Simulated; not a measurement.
# Ti2O: tests of the settings

This session on Ti2O sets out to see how the occupation rule and width moves the results.

Method: DFT PBEsol, scalar-relativistic, plane waves, PAW.

1 further run of the same task is left out (set aside as unsound or not needed). Runs told in other sessions of the task aren't counted.

## 1. The structure to begin with

Symmetry: P-3m1, No. 164, trigonal system. Conventional cell: a = 2.919 Å, b = 2.919 Å, c = 4.713 Å, α = 90.00°, β = 90.00°, γ = 120.00°. Around Ti (site symmetry 3m) lie 3 O at 2.14 Å. Around O (site symmetry -3m) lie 6 Ti at 2.14 Å.

Structure file:

```cif
data_structure
_symmetry_space_group_name_H-M 'P-3m1'
_symmetry_Int_Tables_number 164
_cell_length_a 2.9194
_cell_length_b 2.9194
_cell_length_c 4.7130
_cell_angle_alpha 90.000
_cell_angle_beta 90.000
_cell_angle_gamma 120.000
_cell_volume 34.79
loop_
_atom_site_label
_atom_site_type_symbol
_atom_site_symmetry_multiplicity
_atom_site_Wyckoff_symbol
_atom_site_fract_x
_atom_site_fract_y
_atom_site_fract_z
_atom_site_occupancy
Ti1 Ti 2 d 0.66667 0.33333 0.27874 1
O1 O 1 a 0.00000 0.00000 0.00000 1
```

The structure comes from the Crystallography Open Database; it is used as listed.

## 2. The base run, which the others are set against

File input.yaml:

```yaml
crystal:
  lattice:
    - [2.9193980238, 0.0, 0.0]
    - [-1.4596990119, 2.5282728524, 0.0]
    - [0.0, 0.0, 4.713]
  atoms:
    - { symbol: Ti, position: [0.6666666667, 0.3333333333, 0.27874] }
    - { symbol: Ti, position: [0.3333333333, 0.6666666667, 0.72126] }
    - { symbol: O, position: [0.0, 0.0, 0.0] }
basis:
  ecutwfc: 420
kpoints:
  mp_grid: { grid: [18, 18, 10] }
hamiltonian:
  xc: pbesol
scf:
  occupations: { method: gaussian, width: 0.1 }
output:
  forces: true
  stress: true
  eigenvalues: true
  populations: true
```

Its results, from an earlier run: -1837.2409 eV/atom at zero smearing, pressure 4.43 GPa, largest force 1.329 eV/Å, no gap on the mesh, in 6 SCF cycles and 25 s.

## 3. Occupation rule and width: Gaussian 0.02 eV

Edit input.yaml of step 2 so:

```diff
@@ -16,3 +16,3 @@
 scf:
-  occupations: { method: gaussian, width: 0.1 }
+  occupations: { method: gaussian, width: 0.02 }
 output:
@@ -21,2 +21 @@
   eigenvalues: true
-  populations: true
```

On the command line:

```console
$ dft run input.yaml --threads 1 --pin off --max-ram 2560MiB --backend cpu --events-out ev --progress --plain --runs-dir out
```

Standard output (excerpt; [...] marks lines left out):

```text
Warning: RAYON_NUM_THREADS=1 ignored (pool sized by the plan → 1); use --threads N
[...]
Pseudopotentials: kind: paw
Pseudopotential: Ti, paw, valence charge 12, recommended cutoff 420 eV (normal), Ti.paw
Pseudopotential: O, paw, valence charge 6, recommended cutoff 420 eV (normal), O.paw
Functional definition: PBEsol
[...]
Crystal: 3 atoms, lattice volume = 34.787 Å³
Basis set: ecut = 420 eV, 687 PW (Γ), exchange–correlation on 40×40×64 points (8 copies of the dense FFT grid, shifted against one another)
Bands: 19, of which v1, the nominal top of the filled ones, is band 15 counted from 1 (14 counted from 0)
Symmetry: 12 space group operations
Space group: P-3m1 (ITA 164), of the structure as read, at distance tolerance 3.3e-5 Å
k-points: 330 of 3240
[...]
SCF iter   1: F=—  HF=-5511.739719 eV  |F-HF|=—  |Δ(HF+E_count)|=         —  Δρ=1.38e-2  dr2=6.69e-2  ethr=1.77e-3  ⟨swp⟩=4.2  Hψ=23510  notcnv=0
[...]
SCF iter   6: F=-5511.722724 eV  HF=-5511.722724 eV  |F-HF|=1.46e-7  |Δ(HF+E_count)|=   3.31e-7  Δρ=2.91e-5  dr2=8.17e-8  ethr=3.33e-10  ⟨swp⟩=3.3  Hψ=27479  notcnv=0
the search or the solves at the SCF's close seem to have found levels that the self-consistency loop had missed (the run counts 1). By its estimate they hold under 1e-12 electrons; where the run keeps them, the occupations were computed again with them
[...]
SCF converged after 6 iterations
Free energy (F): -5511.722724 eV
[...]
E sigma→0 (E₀):  -5511.722638 eV
Entropy (-TS):   -0.000173 eV (-0.058 meV/atom)
Fermi energy:    16.005911 eV
[...]
--- Forces (eV/Å), atoms counted from 1 ---
  atom   1  Ti    -0.00000000     0.00000000    -1.33451793
  atom   2  Ti     0.00000000    -0.00000000     1.33451793
  atom   3  O     -0.00000000     0.00000000     0.00000000
[...]
--- Stress (GPa, compression-positive) ---
        2.740487      -0.000000      -0.000000
        0.000000       2.740487      -0.000000
       -0.000000      -0.000000       7.771931
  P = ⅓ Tr σ = 4.4176 GPa (44.176 kbar)
--- Band table (eV; the first three rows and the last of 330) ---
  k-point 0: bands = ["-40.8964", "-40.7106", "-17.7515", "-16.9586", "-16.9586", "-16.8439", "-16.8311", "-16.8311", "-4.9989", "8.3491", "10.2190", "10.2190", "12.2691", "15.5635", "16.3489", "16.4360", "16.4360", "16.9299", "16.9299"]
[...]
```

It took 25 s on 1 thread of Intel Xeon at 2.50GHz (Skylake/Cascade Lake), shared host; peak memory 0.48 GiB.

Result: -1837.2409 eV/atom at zero smearing, pressure 4.42 GPa, largest force 1.335 eV/Å and no gap on the mesh.

## 4. Occupation rule and width set to Gaussian 0.3 eV

Edit input.yaml of step 3 so:

```diff
@@ -16,3 +16,3 @@
 scf:
-  occupations: { method: gaussian, width: 0.02 }
+  occupations: { method: gaussian, width: 0.3 }
 output:
```

On the command line:

```console
$ dft run input.yaml --threads 1 --pin off --max-ram 2560MiB --backend cpu --events-out ev --progress --plain --runs-dir out
```

Standard output (excerpt; [...] marks lines left out):

```text
Warning: RAYON_NUM_THREADS=1 ignored (pool sized by the plan → 1); use --threads N
[...]
[... 4 set-up lines as earlier in the session ...]
[...]
Crystal: 3 atoms, lattice volume = 34.787 Å³
Basis set: ecut = 420 eV, 687 PW (Γ), exchange–correlation on 40×40×64 points (8 copies of the dense FFT grid, shifted against one another)
Bands: 19, of which v1, the nominal top of the filled ones, is band 15 counted from 1 (14 counted from 0)
[... 2 set-up lines as earlier in the session ...]
k-points: 330 of 3240
[...]
SCF iter   1: F=—  HF=-5511.758354 eV  |F-HF|=—  |Δ(HF+E_count)|=         —  Δρ=1.37e-2  dr2=6.56e-2  ethr=1.77e-3  ⟨swp⟩=3.3  Hψ=21527  notcnv=0
[...]
SCF converged after 6 iterations
Free energy (F): -5511.741832 eV
[...]
E sigma→0 (E₀):  -5511.721644 eV
Entropy (-TS):   -0.040375 eV (-13.458 meV/atom)
Fermi energy:    15.996004 eV
[...]
--- Forces (eV/Å), atoms counted from 1 ---
  atom   1  Ti    -0.00000000     0.00000000    -1.35174291
  atom   2  Ti     0.00000000    -0.00000000     1.35174291
  atom   3  O     -0.00000000    -0.00000000     0.00000000
[...]
--- Stress (GPa, compression-positive) ---
        2.808084      -0.000000      -0.000000
       -0.000000       2.808084      -0.000000
       -0.000000      -0.000000       7.917995
  P = ⅓ Tr σ = 4.5114 GPa (45.114 kbar)
--- Band table (eV; the first three rows and the last of 330) ---
  k-point 0: bands = ["-40.8931", "-40.7072", "-17.7491", "-16.9553", "-16.9553", "-16.8413", "-16.8277", "-16.8277", "-4.9968", "8.3508", "10.2211", "10.2211", "12.2678", "15.5646", "16.3506", "16.4379", "16.4379", "16.9319", "16.9319"]
[...]
```

It took 26 s on 1 thread of Intel Xeon at 2.50GHz (Skylake/Cascade Lake), shared host; peak memory 0.49 GiB.

Result: -1837.2405 eV/atom at zero smearing, pressure 4.51 GPa, largest force 1.352 eV/Å and no gap on the mesh.

## 5. Occupation rule and width set to Fermi–Dirac 0.02 eV

Edit input.yaml of step 4 so:

```diff
@@ -16,3 +16,3 @@
 scf:
-  occupations: { method: gaussian, width: 0.3 }
+  occupations: { method: fermi_dirac, width: 0.02 }
 output:
```

On the command line:

```console
$ dft run input.yaml --threads 1 --pin off --max-ram 2560MiB --backend cpu --events-out ev --progress --plain --runs-dir out
```

Standard output (excerpt; [...] marks lines left out):

```text
[...]
SCF converged after 6 iterations
Free energy (F): -5511.723173 eV
[...]
E sigma→0 (E₀):  -5511.722645 eV
Entropy (-TS):   -0.001055 eV (-0.352 meV/atom)
Fermi energy:    16.004723 eV
[...]
--- Forces (eV/Å), atoms counted from 1 ---
  atom   1  Ti    -0.00000000     0.00000000    -1.33129603
  atom   2  Ti     0.00000000    -0.00000000     1.33129603
  atom   3  O      0.00000000     0.00000000     0.00000000
[...]
--- Stress (GPa, compression-positive) ---
        2.769750      -0.000000      -0.000000
       -0.000000       2.769750       0.000000
       -0.000000       0.000000       7.721581
  P = ⅓ Tr σ = 4.4204 GPa (44.204 kbar)
--- Band table (eV; the first three rows and the last of 330) ---
  k-point 0: bands = ["-40.8963", "-40.7105", "-17.7518", "-16.9584", "-16.9584", "-16.8442", "-16.8308", "-16.8308", "-4.9989", "8.3491", "10.2190", "10.2190", "12.2691", "15.5635", "16.3487", "16.4362", "16.4362", "16.9301", "16.9301"]
[...]
```

Run time: 27 s. Hardware: 1 thread of Intel Xeon at 2.50GHz (Skylake/Cascade Lake), shared host; peak memory 0.48 GiB.

Result: -1837.2409 eV/atom at zero smearing, pressure 4.42 GPa, largest force 1.331 eV/Å and no gap on the mesh.

## 6. Occupation rule and width: Fermi–Dirac 0.2 eV

Edit input.yaml of step 5 so:

```diff
@@ -16,3 +16,3 @@
 scf:
-  occupations: { method: fermi_dirac, width: 0.02 }
+  occupations: { method: fermi_dirac, width: 0.2 }
 output:
```

On the command line:

```console
$ dft run input.yaml --threads 1 --pin off --max-ram 2560MiB --backend cpu --events-out ev --progress --plain --runs-dir out
```

Standard output (excerpt; [...] marks lines left out):

```text
Warning: RAYON_NUM_THREADS=1 ignored (pool sized by the plan → 1); use --threads N
band count auto-derived: 20 (N_el = 30.0; filled up to band 15; 19 by the electrons, moments and atoms)
[...]
[... 4 set-up lines as earlier in the session ...]
[...]
Crystal: 3 atoms, lattice volume = 34.787 Å³
Basis set: ecut = 420 eV, 687 PW (Γ), exchange–correlation on 40×40×64 points (8 copies of the dense FFT grid, shifted against one another)
Bands: 20, of which v1, the nominal top of the filled ones, is band 15 counted from 1 (14 counted from 0)
[... 2 set-up lines as earlier in the session ...]
k-points: 330 of 3240
[...]
SCF iter   1: F=—  HF=-5511.806339 eV  |F-HF|=—  |Δ(HF+E_count)|=         —  Δρ=1.34e-2  dr2=6.04e-2  ethr=1.77e-3  ⟨swp⟩=4.9  Hψ=56737  notcnv=0
[...]
SCF iter   7: F=-5511.791453 eV  HF=-5511.791453 eV  |F-HF|=4.64e-11  |Δ(HF+E_count)|=   2.47e-9  Δρ=2.15e-6  dr2=4.76e-10  ethr=7.95e-11  ⟨swp⟩=1.7  Hψ=23723  notcnv=0
[...]
SCF converged after 7 iterations
Free energy (F): -5511.791453 eV
[...]
E sigma→0 (E₀):  -5511.706638 eV
Entropy (-TS):   -0.169630 eV (-56.543 meV/atom)
Fermi energy:    15.991730 eV
[...]
--- Forces (eV/Å), atoms counted from 1 ---
  atom   1  Ti    -0.00000000     0.00000000    -1.41611839
  atom   2  Ti     0.00000000    -0.00000000     1.41611839
  atom   3  O      0.00000000    -0.00000000     0.00000000
[...]
--- Stress (GPa, compression-positive) ---
        2.940269       0.000000      -0.000000
       -0.000000       2.940269       0.000000
       -0.000000       0.000000       8.381113
  P = ⅓ Tr σ = 4.7539 GPa (47.539 kbar)
--- Band table (eV; the first three rows and the last of 330) ---
[... band rows left out ...]
[...]
```

It took 31 s on 1 thread of Intel Xeon at 2.50GHz (Skylake/Cascade Lake), shared host; peak memory 0.57 GiB.

Result: -1837.2355 eV/atom at zero smearing, pressure 4.75 GPa, largest force 1.416 eV/Å and no gap on the mesh.

## 7. Occupation rule and width: Fermi–Dirac 0.3 eV

Edit input.yaml of step 6 so:

```diff
@@ -16,3 +16,3 @@
 scf:
-  occupations: { method: fermi_dirac, width: 0.2 }
+  occupations: { method: fermi_dirac, width: 0.3 }
 output:
```

On the command line:

```console
$ dft run input.yaml --threads 1 --pin off --max-ram 2560MiB --backend cpu --events-out ev --progress --plain --runs-dir out
```

Standard output (excerpt; [...] marks lines left out):

```text
Warning: RAYON_NUM_THREADS=1 ignored (pool sized by the plan → 1); use --threads N
band count auto-derived: 21 (N_el = 30.0; filled up to band 15; 19 by the electrons, moments and atoms)
[...]
[... 4 set-up lines as earlier in the session ...]
[...]
Crystal: 3 atoms, lattice volume = 34.787 Å³
Basis set: ecut = 420 eV, 687 PW (Γ), exchange–correlation on 40×40×64 points (8 copies of the dense FFT grid, shifted against one another)
Bands: 21, of which v1, the nominal top of the filled ones, is band 15 counted from 1 (14 counted from 0)
[... 2 set-up lines as earlier in the session ...]
k-points: 330 of 3240
[...]
SCF iter   1: F=—  HF=-5511.926029 eV  |F-HF|=—  |Δ(HF+E_count)|=         —  Δρ=1.25e-2  dr2=4.89e-2  ethr=1.77e-3  ⟨swp⟩=5.0  Hψ=58384  notcnv=0
[...]
SCF iter   7: F=-5511.914969 eV  HF=-5511.914969 eV  |F-HF|=1.64e-11  |Δ(HF+E_count)|=   1.81e-9  Δρ=1.71e-6  dr2=3.31e-10  ethr=6.89e-11  ⟨swp⟩=2.0  Hψ=24617  notcnv=0
[...]
SCF converged after 7 iterations
Free energy (F): -5511.914969 eV
[...]
E sigma→0 (E₀):  -5511.667321 eV
Entropy (-TS):   -0.495297 eV (-165.099 meV/atom)
Fermi energy:    15.995521 eV
[...]
--- Forces (eV/Å), atoms counted from 1 ---
  atom   1  Ti    -0.00000000     0.00000000    -1.50937291
  atom   2  Ti     0.00000000    -0.00000000     1.50937291
  atom   3  O     -0.00000000     0.00000000     0.00000000
[...]
--- Stress (GPa, compression-positive) ---
        3.477182      -0.000000      -0.000000
       -0.000000       3.477182       0.000000
       -0.000000       0.000000       9.417027
  P = ⅓ Tr σ = 5.4571 GPa (54.571 kbar)
--- Band table (eV; the first three rows and the last of 330) ---
[... band rows left out ...]
[...]
```

Run time: 33 s. Hardware: 1 thread of Intel Xeon at 2.50GHz (Skylake/Cascade Lake), shared host; peak memory 0.58 GiB.

Result: -1837.2224 eV/atom at zero smearing, pressure 5.46 GPa, largest force 1.509 eV/Å and no gap on the mesh.

## 8. Occupation rule and width set to Methfessel–Paxton 0.1 eV

Edit input.yaml of step 7 so:

```diff
@@ -16,3 +16,3 @@
 scf:
-  occupations: { method: fermi_dirac, width: 0.3 }
+  occupations: { method: methfessel_paxton, width: 0.1 }
 output:
```

On the command line:

```console
$ dft run input.yaml --threads 1 --pin off --max-ram 2560MiB --backend cpu --events-out ev --progress --plain --runs-dir out
```

Standard output (excerpt; [...] marks lines left out):

```text
[...]
SCF converged after 6 iterations
Stability not checked: this state was not tested for a lower state beside it, because cold or Methfessel-Paxton smearing, or corrected tetrahedra, fill the levels in a way that the test cannot read (fill_not_monotonic; see scf.lower_state_search)
Free energy (F): -5511.722595 eV
[...]
E sigma→0 (E₀):  -5511.722606 eV
Entropy (-TS):   0.000045 eV (0.015 meV/atom)
Fermi energy:    16.004651 eV
[...]
--- Forces (eV/Å), atoms counted from 1 ---
  atom   1  Ti    -0.00000000     0.00000000    -1.32890244
  atom   2  Ti     0.00000000    -0.00000000     1.32890244
  atom   3  O      0.00000000    -0.00000000     0.00000000
[...]
--- Stress (GPa, compression-positive) ---
        2.778769      -0.000000      -0.000000
       -0.000000       2.778769       0.000000
       -0.000000      -0.000000       7.696566
  P = ⅓ Tr σ = 4.4180 GPa (44.180 kbar)
--- Band table (eV; the first three rows and the last of 330) ---
  k-point 0: bands = ["-40.8964", "-40.7106", "-17.7520", "-16.9583", "-16.9583", "-16.8445", "-16.8308", "-16.8308", "-4.9990", "8.3491", "10.2189", "10.2189", "12.2692", "15.5634", "16.3485", "16.4362", "16.4362", "16.9301", "16.9301"]
[...]
```

Run time: 28 s. Hardware: 1 thread of Intel Xeon at 2.50GHz (Skylake/Cascade Lake), shared host; peak memory 0.49 GiB.

Read-out: -1837.2409 eV/atom at zero smearing, pressure 4.42 GPa, largest force 1.329 eV/Å and no gap on the mesh.

## 9. Occupation rule and width set to Methfessel–Paxton 0.5 eV

Edit input.yaml of step 8 so:

```diff
@@ -16,3 +16,3 @@
 scf:
-  occupations: { method: methfessel_paxton, width: 0.1 }
+  occupations: { method: methfessel_paxton, width: 0.5 }
 output:
```

On the command line:

```console
$ dft run input.yaml --threads 1 --pin off --max-ram 2560MiB --backend cpu --events-out ev --progress --plain --runs-dir out
```

Standard output (excerpt; [...] marks lines left out):

```text
[...]
SCF converged after 7 iterations
Stability not checked: this state was not tested for a lower state beside it, because cold or Methfessel-Paxton smearing, or corrected tetrahedra, fill the levels in a way that the test cannot read (fill_not_monotonic; see scf.lower_state_search)
Free energy (F): -5511.710163 eV
[...]
E sigma→0 (E₀):  -5511.722984 eV
Entropy (-TS):   0.051286 eV (17.095 meV/atom)
Fermi energy:    15.989417 eV
[...]
--- Forces (eV/Å), atoms counted from 1 ---
  atom   1  Ti    -0.00000000     0.00000000    -1.31577128
  atom   2  Ti     0.00000000    -0.00000000     1.31577128
  atom   3  O      0.00000000    -0.00000000     0.00000000
[...]
--- Stress (GPa, compression-positive) ---
        2.666143       0.000000      -0.000000
        0.000000       2.666143       0.000000
       -0.000000      -0.000000       7.716760
  P = ⅓ Tr σ = 4.3497 GPa (43.497 kbar)
--- Band table (eV; the first three rows and the last of 330) ---
  k-point 0: bands = ["-40.9047", "-40.7190", "-17.7607", "-16.9651", "-16.9651", "-16.8538", "-16.8377", "-16.8377", "-5.0024", "8.3473", "10.2152", "10.2152", "12.2727", "15.5612", "16.3427", "16.4325", "16.4325", "16.9263", "16.9263", "17.3421"]
[...]
```

Wall time 22 s (1 thread of Intel Xeon at 2.50GHz (Skylake/Cascade Lake), shared host); peak memory 0.48 GiB.

Result: -1837.2410 eV/atom at zero smearing, pressure 4.35 GPa, largest force 1.316 eV/Å and no gap on the mesh.

## 10. Occupation rule and width set to cold 0.01 eV

Edit input.yaml of step 9 so:

```diff
@@ -16,3 +16,3 @@
 scf:
-  occupations: { method: methfessel_paxton, width: 0.5 }
+  occupations: { method: cold, width: 0.01 }
 output:
```

On the command line:

```console
$ dft run input.yaml --threads 1 --pin off --max-ram 2560MiB --backend cpu --events-out ev --progress --plain --runs-dir out
```

Standard output (excerpt; [...] marks lines left out):

```text
[...]
SCF converged after 6 iterations
Stability not checked: this state was not tested for a lower state beside it, because cold or Methfessel-Paxton smearing, or corrected tetrahedra, fill the levels in a way that the test cannot read (fill_not_monotonic; see scf.lower_state_search)
Free energy (F): -5511.722635 eV
[...]
E sigma→0 (E₀):  -5511.722627 eV
Entropy (-TS):   -0.000022 eV (-0.007 meV/atom)
Fermi energy:    16.008496 eV
[...]
--- Forces (eV/Å), atoms counted from 1 ---
  atom   1  Ti    -0.00000000     0.00000000    -1.33713860
  atom   2  Ti     0.00000000    -0.00000000     1.33713860
  atom   3  O      0.00000000    -0.00000000     0.00000000
[...]
--- Stress (GPa, compression-positive) ---
        2.714363      -0.000000      -0.000000
        0.000000       2.714363       0.000000
       -0.000000       0.000000       7.820235
  P = ⅓ Tr σ = 4.4163 GPa (44.163 kbar)
--- Band table (eV; the first three rows and the last of 330) ---
  k-point 0: bands = ["-40.8965", "-40.7106", "-17.7513", "-16.9588", "-16.9588", "-16.8437", "-16.8313", "-16.8313", "-4.9989", "8.3491", "10.2190", "10.2190", "12.2690", "15.5636", "16.3490", "16.4359", "16.4359", "16.9297", "16.9297"]
[...]
```

Run time: 28 s. Hardware: 1 thread of Intel Xeon at 2.50GHz (Skylake/Cascade Lake), shared host; peak memory 0.49 GiB.

This run gives -1837.2409 eV/atom at zero smearing, pressure 4.42 GPa, largest force 1.337 eV/Å and no gap on the mesh.

## 11. Occupation rule and width set to cold 0.02 eV

Edit input.yaml of step 10 so:

```diff
@@ -16,3 +16,3 @@
 scf:
-  occupations: { method: cold, width: 0.01 }
+  occupations: { method: cold, width: 0.02 }
 output:
```

On the command line:

```console
$ dft run input.yaml --threads 1 --pin off --max-ram 2560MiB --backend cpu --events-out ev --progress --plain --runs-dir out
```

Standard output (excerpt; [...] marks lines left out):

```text
Warning: RAYON_NUM_THREADS=1 ignored (pool sized by the plan → 1); use --threads N
[...]
[... 4 set-up lines as earlier in the session ...]
[...]
Crystal: 3 atoms, lattice volume = 34.787 Å³
Basis set: ecut = 420 eV, 687 PW (Γ), exchange–correlation on 40×40×64 points (8 copies of the dense FFT grid, shifted against one another)
Bands: 19, of which v1, the nominal top of the filled ones, is band 15 counted from 1 (14 counted from 0)
[... 2 set-up lines as earlier in the session ...]
k-points: 330 of 3240
[...]
SCF iter   1: F=—  HF=-5511.739636 eV  |F-HF|=—  |Δ(HF+E_count)|=         —  Δρ=1.38e-2  dr2=6.69e-2  ethr=1.77e-3  ⟨swp⟩=4.2  Hψ=23510  notcnv=0
[...]
Free energy (F): -5511.722643 eV
[...]
E sigma→0 (E₀):  -5511.722634 eV
Entropy (-TS):   -0.000026 eV (-0.009 meV/atom)
Fermi energy:    16.006721 eV
[...]
--- Forces (eV/Å), atoms counted from 1 ---
  atom   1  Ti    -0.00000000     0.00000000    -1.33731223
  atom   2  Ti     0.00000000    -0.00000000     1.33731223
  atom   3  O      0.00000000    -0.00000000     0.00000000
[...]
--- Stress (GPa, compression-positive) ---
        2.721143      -0.000000      -0.000000
        0.000000       2.721143      -0.000000
       -0.000000       0.000000       7.808381
  P = ⅓ Tr σ = 4.4169 GPa (44.169 kbar)
--- Band table (eV; the first three rows and the last of 330) ---
  k-point 0: bands = ["-40.8965", "-40.7106", "-17.7513", "-16.9588", "-16.9588", "-16.8438", "-16.8313", "-16.8313", "-4.9989", "8.3491", "10.2190", "10.2190", "12.2690", "15.5636", "16.3489", "16.4359", "16.4359", "16.9298", "16.9298"]
[...]
```

Wall time 27 s (1 thread of Intel Xeon at 2.50GHz (Skylake/Cascade Lake), shared host); peak memory 0.49 GiB.

Result: -1837.2409 eV/atom at zero smearing, pressure 4.42 GPa, largest force 1.337 eV/Å and no gap on the mesh.

[end of part 1 of 2]
